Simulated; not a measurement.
# C₅H₁₀Br₂: a spread of methods and bases

How do the results and run time of C₅H₁₀Br₂ respond when the settings are drawn wide?

Computed with an electronic-structure code, Gaussian basis. Level: the settings change from run to run.

### 1 The relaxed structure

The geometry comes from an earlier relaxation with PBE0-D4 in a triple-zeta def2 set; it is a stationary point, not always the lowest conformer.

SMILES `CC(Br)C(C)(C)Br`, 17 atoms, charge 0, spin multiplicity 1.

Atoms are counted from 1 here; the program's logs count them from 0.

Bond lengths: C1–C2 1.510 Å, C1–H8 1.090 Å, C1–H9 1.090 Å, C1–H10 1.092 Å, C2–Br3 1.979 Å, C2–C4 1.530 Å, C2–H11 1.089 Å, C4–C5 1.515 Å, C4–C6 1.512 Å, C4–Br7 1.999 Å, C5–H12 1.092 Å, C5–H13 1.091 Å, C5–H14 1.090 Å, C6–H15 1.090 Å, C6–H16 1.089 Å, C6–H17 1.094 Å. Angles: C2–C1–H8 110.0°, C2–C1–H9 111.5°, C2–C1–H10 109.9°, H8–C1–H9 108.0°, H8–C1–H10 108.6°, H9–C1–H10 108.9°, C1–C2–Br3 107.3°, C1–C2–C4 116.8°, C1–C2–H11 111.1°, Br3–C2–C4 109.2°, Br3–C2–H11 103.0°, C4–C2–H11 108.5°, C2–C4–C5 112.8°, C2–C4–C6 114.2°, C2–C4–Br7 104.2°, C5–C4–C6 111.9°, C5–C4–Br7 105.6°, C6–C4–Br7 107.4° and more.

### 2 RPA/cc-pVTZ-DK

This run has unrestricted orbitals, atoms shaken by 0.08 Å, correlated electrons set to outside_noble_gas, high accuracy.

in.yaml

```yaml
crystal:
  periodic: [false, false, false]
  atoms:
    - {symbol: C, position_ang: [-1.643212, -0.145215, 1.153898]}
    - {symbol: C, position_ang: [-0.233709, -0.224474, 0.934855]}
    - {symbol: Br, position_ang: [0.434225, 1.218628, 1.951073]}
    - {symbol: C, position_ang: [0.364967, -0.242629, -0.360805]}
    - {symbol: C, position_ang: [1.932561, -0.200838, -0.482210]}
    - {symbol: C, position_ang: [-0.212935, 0.766425, -1.207081]}
    - {symbol: Br, position_ang: [-0.241155, -2.033203, -1.113251]}
    - {symbol: H, position_ang: [-2.013921, -0.228710, 2.141838]}
    - {symbol: H, position_ang: [-2.092277, 0.688731, 0.745764]}
    - {symbol: H, position_ang: [-2.053340, -1.184097, 0.677592]}
    - {symbol: H, position_ang: [0.222441, -1.281735, 1.411918]}
    - {symbol: H, position_ang: [2.261883, 0.736288, -0.086129]}
    - {symbol: H, position_ang: [2.233842, -0.947183, 0.254052]}
    - {symbol: H, position_ang: [2.255791, -0.589034, -1.531275]}
    - {symbol: H, position_ang: [0.239487, 1.073802, -2.199696]}
    - {symbol: H, position_ang: [-1.313631, 0.665156, -1.450058]}
    - {symbol: H, position_ang: [0.137802, 1.758257, -0.648725]}
basis:
  gaussian: {orbitals: cc-pVTZ-DK}
magnetization: {spin_polarized: true, initial_magnetization: 0}
hamiltonian: {xc: {name: r2SCAN}}
correlation: {method: rpa, electrons: outside_noble_gas}
accuracy: high
```

The run is started by

```bash
dft run in.yaml --threads 4 --pin off --events-out ev --progress --plain --max-ram 63488MiB --backend cuda --devices 0, --max-vram 37GiB
```

The log of the run:

```text
Functional definition: r2SCAN
  name "r2SCAN"
  cite "Furness, Kaplan, Ning, Perdew & Sun, J. Phys. Chem. Lett. 11, 8208 (2020) doi:10.1021/acs.jpclett.0c02405"
  cite "Furness, Kaplan, Ning, Perdew & Sun, J. Phys. Chem. Lett. 11, 9248 (2020) doi:10.1021/acs.jpclett.0c03077"
  parent r2scan
  parameter k0 = 0.174
  parameter k1 = 0.065
  parameter a1 = 4.9479
  exchange = r2scan_x(k0 = k0, k1 = k1, a1 = a1)
  correlation = r2scan_c
6786 factors; integrals over basis functions are off by at most 2.5e-8 eV
mean field evaluation 1: about -147167.9520 eV, gradient 6.4e1 eV
mean field evaluation 2: about -147167.9443 eV, gradient 6.4e1 eV
mean field evaluation 4: about -147185.5737 eV, gradient 2.0e1 eV
mean field evaluation 8: about -147187.3423 eV, gradient 4.6e-1 eV
mean field evaluation 16: about -147187.3402 eV, gradient 5.0e-4 eV
mean field -147187.34023126 eV, -5409.0349863362 hartree, gradient 9.7e-8 eV, S^2 0.000000; 0 other end points of the search recorded, 0 dependent functions left out
33 core orbitals not correlated: weight in the atoms' cores, before any rotation towards them, 1.000 or more for the frozen orbitals, at most 0.000 for the correlated occupied ones
reference -147051.93681828 eV, -5404.0590026890 hartree; 22, 22 occupied and 321, 321 virtual orbitals, 6786 factors
Total energy: -147104.74598569 eV, -5405.9997037961 hartree
Relativity: scalar
```

It took 15 s on 1 × H100 (card shared with other runs) with 4 threads of AMD EPYC 7R13, shared host; peak host memory 5 GiB.

⟨S²⟩ 0.000.

### 3 B97/def2-SVP

in.yaml

```yaml
crystal:
  periodic: [false, false, false]
  atoms:
    - {symbol: C, position_ang: [-1.714208, -0.242627, 1.141980]}
    - {symbol: C, position_ang: [-0.210884, -0.267162, 1.004333]}
    - {symbol: Br, position_ang: [0.499514, 1.275700, 2.020598]}
    - {symbol: C, position_ang: [0.352245, -0.235398, -0.417824]}
    - {symbol: C, position_ang: [1.866423, -0.262161, -0.449897]}
    - {symbol: C, position_ang: [-0.210968, 0.870580, -1.282259]}
    - {symbol: Br, position_ang: [-0.232161, -1.972729, -1.215348]}
    - {symbol: H, position_ang: [-1.992769, -0.323489, 2.192316]}
    - {symbol: H, position_ang: [-2.135423, 0.684226, 0.752174]}
    - {symbol: H, position_ang: [-2.150305, -1.084098, 0.600126]}
    - {symbol: H, position_ang: [0.216337, -1.122546, 1.525946]}
    - {symbol: H, position_ang: [2.256364, 0.691275, -0.088097]}
    - {symbol: H, position_ang: [2.263198, -1.059670, 0.180040]}
    - {symbol: H, position_ang: [2.217771, -0.418219, -1.469857]}
    - {symbol: H, position_ang: [0.219530, 0.821677, -2.282500]}
    - {symbol: H, position_ang: [-1.294553, 0.808771, -1.372745]}
    - {symbol: H, position_ang: [0.049867, 1.835868, -0.838986]}
basis:
  gaussian: {orbitals: def2-SVP}
hamiltonian: {xc: {name: B97}}
output: {forces: true}
```

The run is started by

```bash
dft run in.yaml --threads 4 --pin off --events-out ev --progress --plain --max-ram 63488MiB --backend cpu
```

The log of the run (excerpt; [...] marks lines left out):

```text
Functional definition: B97
  name "B97"
  cite "Becke, J. Chem. Phys. 107, 8554 (1997) doi:10.1063/1.475007"
[...]
      + integral(e_c_pw_opposite_spin*poly(b97_u_opposite, cos0, cos1, cos2))
1852 factors; integrals over basis functions are off by at most 1.4e-3 eV
[...]
mean field -145412.01359577 eV, -5343.7929358417 hartree, gradient 1.7e-5 eV, S^2 0.000000; 0 other end points of the search recorded, 0 dependent functions left out
[...]
reference -145412.01361965 eV, -5343.7929367193 hartree; 55, 55 occupied and 129, 129 virtual orbitals, 1852 factors
Total energy: -145412.01361965 eV, -5343.7929367193 hartree
Atom 0 at    -1.714208    -0.242627     1.141980 Å, force    -0.083230    -0.046803     0.048234 eV/Å
Atom 1 at    -0.210884    -0.267162     1.004333 Å, force    -0.037153     0.104467     0.078381 eV/Å
[...]
Atom 7 at    -1.992769    -0.323489     2.192316 Å, force    -0.123543    -0.031456     0.350862 eV/Å
Atom 8 at    -2.135423     0.684226     0.752174 Å, force    -0.172835     0.294440    -0.115997 eV/Å
Atom 9 at    -2.150305    -1.084098     0.600126 Å, force    -0.164418    -0.260916    -0.154135 eV/Å
Atom 10 at     0.216337    -1.122546     1.525946 Å, force     0.124364    -0.293284     0.175923 eV/Å
Atom 11 at     2.256364     0.691275    -0.088097 Å, force     0.161343     0.288305     0.106593 eV/Å
Atom 12 at     2.263198    -1.059670     0.180040 Å, force     0.160851    -0.254542     0.197073 eV/Å
Atom 13 at     2.217771    -0.418219    -1.469857 Å, force     0.150093    -0.049445    -0.330120 eV/Å
Atom 14 at     0.219530     0.821677    -2.282500 Å, force     0.121944     0.010882    -0.347705 eV/Å
Atom 15 at    -1.294553     0.808771    -1.372745 Å, force    -0.356725     0.009963    -0.057043 eV/Å
Atom 16 at     0.049867     1.835868    -0.838986 Å, force     0.063646     0.316394     0.109805 eV/Å
Dipole moment:    -0.029587     0.076486    -0.067265 e Å
```

Wall time 9.5 s (4 threads of AMD EPYC 7R13, shared host).

Largest force 0.531 eV/Å, dipole 0.51 D.

### 4 wB97/STO-3G

Set apart from the defaults: charge +1, multiplicity 2.

in.yaml: that of step 3 with these lines changed.

```diff
@@ -21,4 +21,6 @@
 basis:
-  gaussian: {orbitals: def2-SVP}
-hamiltonian: {xc: {name: B97}}
+  gaussian: {orbitals: STO-3G}
+total_charge: 1
+magnetization: {spin_polarized: true, initial_magnetization: 1}
+hamiltonian: {xc: {name: wB97}}
 output: {forces: true}
```

Launched as before.

The log of the run (excerpt; [...] marks lines left out):

```text
Functional definition: wB97
  name "wB97"
  cite "Chai & Head-Gordon, J. Chem. Phys. 128, 084106 (2008) doi:10.1063/1.2834918"
  cite "Becke, J. Chem. Phys. 107, 8554 (1997) doi:10.1063/1.475007"
[...]
  # The coefficients of nought are those of the uniform gas.
[...]
      + integral(e_c_pw_opposite_spin*poly(b97_u_opposite, 1, cos1, cos2, cos3, cos4))
869 factors; integrals over basis functions are off by at most 3.5e-5 eV
349 factors; integrals over basis functions are off by at most 2.3e-6 eV
[...]
mean field -143846.34938847 eV, -5286.2558374688 hartree, gradient 4.3e-7 eV, S^2 0.752568; 6 other end points of the search recorded, 0 dependent functions left out
[...]
reference -143846.34938130 eV, -5286.2558372053 hartree; 55, 54 occupied and 16, 17 virtual orbitals, 869 factors
Total energy: -143846.34938130 eV, -5286.2558372053 hartree
[...]
Atom 7 at    -1.992769    -0.323489     2.192316 Å, force    -0.110991    -0.113235     0.332396 eV/Å
Atom 8 at    -2.135423     0.684226     0.752174 Å, force    -0.176547     0.256399    -0.172253 eV/Å
Atom 9 at    -2.150305    -1.084098     0.600126 Å, force    -0.168443    -0.359432    -0.233345 eV/Å
Atom 10 at     0.216337    -1.122546     1.525946 Å, force     0.148985    -0.679727     0.287368 eV/Å
Atom 11 at     2.256364     0.691275    -0.088097 Å, force     0.026604     0.404744     0.157419 eV/Å
Atom 12 at     2.263198    -1.059670     0.180040 Å, force     0.161102    -0.224312     0.219433 eV/Å
Atom 13 at     2.217771    -0.418219    -1.469857 Å, force     0.207769     0.068326    -0.317254 eV/Å
Atom 14 at     0.219530     0.821677    -2.282500 Å, force     0.165507     0.064347    -0.292710 eV/Å
Atom 15 at    -1.294553     0.808771    -1.372745 Å, force    -0.362292     0.012302     0.015815 eV/Å
Atom 16 at     0.049867     1.835868    -0.838986 Å, force     0.066915     0.212632     0.100346 eV/Å
Dipole moment:    -0.032430    -0.236330    -0.281198 e Å
```

It took 31 s on 4 threads of AMD EPYC 7R13, shared host.

Largest force 2.906 eV/Å, ⟨S²⟩ 0.753.

### 5 B97M-V/def2-mTZVPP

Set apart from the defaults: density fitting with cc-pVTZ-jkfit.

in.yaml: that of step 4 with these lines changed.

```diff
@@ -21,6 +21,4 @@
 basis:
-  gaussian: {orbitals: STO-3G}
-total_charge: 1
-magnetization: {spin_polarized: true, initial_magnetization: 1}
-hamiltonian: {xc: {name: wB97}}
+  gaussian: {orbitals: def2-mTZVPP, fitting: {mean_field: cc-pVTZ-jkfit}}
+hamiltonian: {xc: {name: B97M-V}}
 output: {forces: true}
```

Launched as before.

The log of the run (excerpt; [...] marks lines left out):

```text
Functional definition: B97M-V
  name "B97M-V"
  cite "Mardirossian & Head-Gordon, J. Chem. Phys. 142, 074111 (2015) doi:10.1063/1.4907719"
  cite "Becke, J. Chem. Phys. 107, 8554 (1997) doi:10.1063/1.475007"
  cite "Vydrov & Van Voorhis, J. Chem. Phys. 133, 244103 (2010) doi:10.1063/1.3521275"
  # Of w^i u^j: cxij and so on, Table III.
[...]
  gx(w, u) = cx00 + cx01*u + cx02*u^2 + (cx10 + cx11*u)*w
  gss(w, u) = css00 + css02*u^2 + css10*w + (css32*w^3 + css42*w^4)*u^2
  gos(w, u) = cos00 + cos01*u + cos03*u^3 + cos10*w + cos32*w^3*u^2
[...]
      + integral(e_c_pw_mod_opposite_spin*gos(b97_w_opposite, b97_u_opposite)) + vv10(b, c)
1109 factors; integrals over basis functions are off by at most 1.1e-1 eV
[...]
mean field -145418.26196623 eV, -5344.0225592209 hartree, gradient 1.1e-5 eV, S^2 0.000000; 0 other end points of the search recorded, 0 dependent functions left out
[...]
Atom 7 at    -1.992769    -0.323489     2.192316 Å, force     0.031297     0.019094    -0.162551 eV/Å
Atom 8 at    -2.135423     0.684226     0.752174 Å, force     0.049963    -0.122193     0.056876 eV/Å
Atom 9 at    -2.150305    -1.084098     0.600126 Å, force     0.051543     0.136606     0.088306 eV/Å
Atom 10 at     0.216337    -1.122546     1.525946 Å, force    -0.060140     0.084374    -0.073678 eV/Å
Atom 11 at     2.256364     0.691275    -0.088097 Å, force    -0.042410    -0.141485    -0.066833 eV/Å
Atom 12 at     2.263198    -1.059670     0.180040 Å, force    -0.050901     0.110826    -0.083082 eV/Å
Atom 13 at     2.217771    -0.418219    -1.469857 Å, force    -0.045841     0.020487     0.151606 eV/Å
Atom 14 at     0.219530     0.821677    -2.282500 Å, force    -0.064432     0.010755     0.140001 eV/Å
Atom 15 at    -1.294553     0.808771    -1.372745 Å, force     0.146594     0.019558     0.005861 eV/Å
Atom 16 at     0.049867     1.835868    -0.838986 Å, force    -0.043162    -0.124719    -0.071628 eV/Å
Dipole moment:    -0.034145     0.087501    -0.075984 e Å
```

Wall time 8.5 s (4 threads of AMD EPYC 7R13, shared host).

Largest force 0.282 eV/Å, dipole 0.58 D.

(Continued in part 2 of 2.)
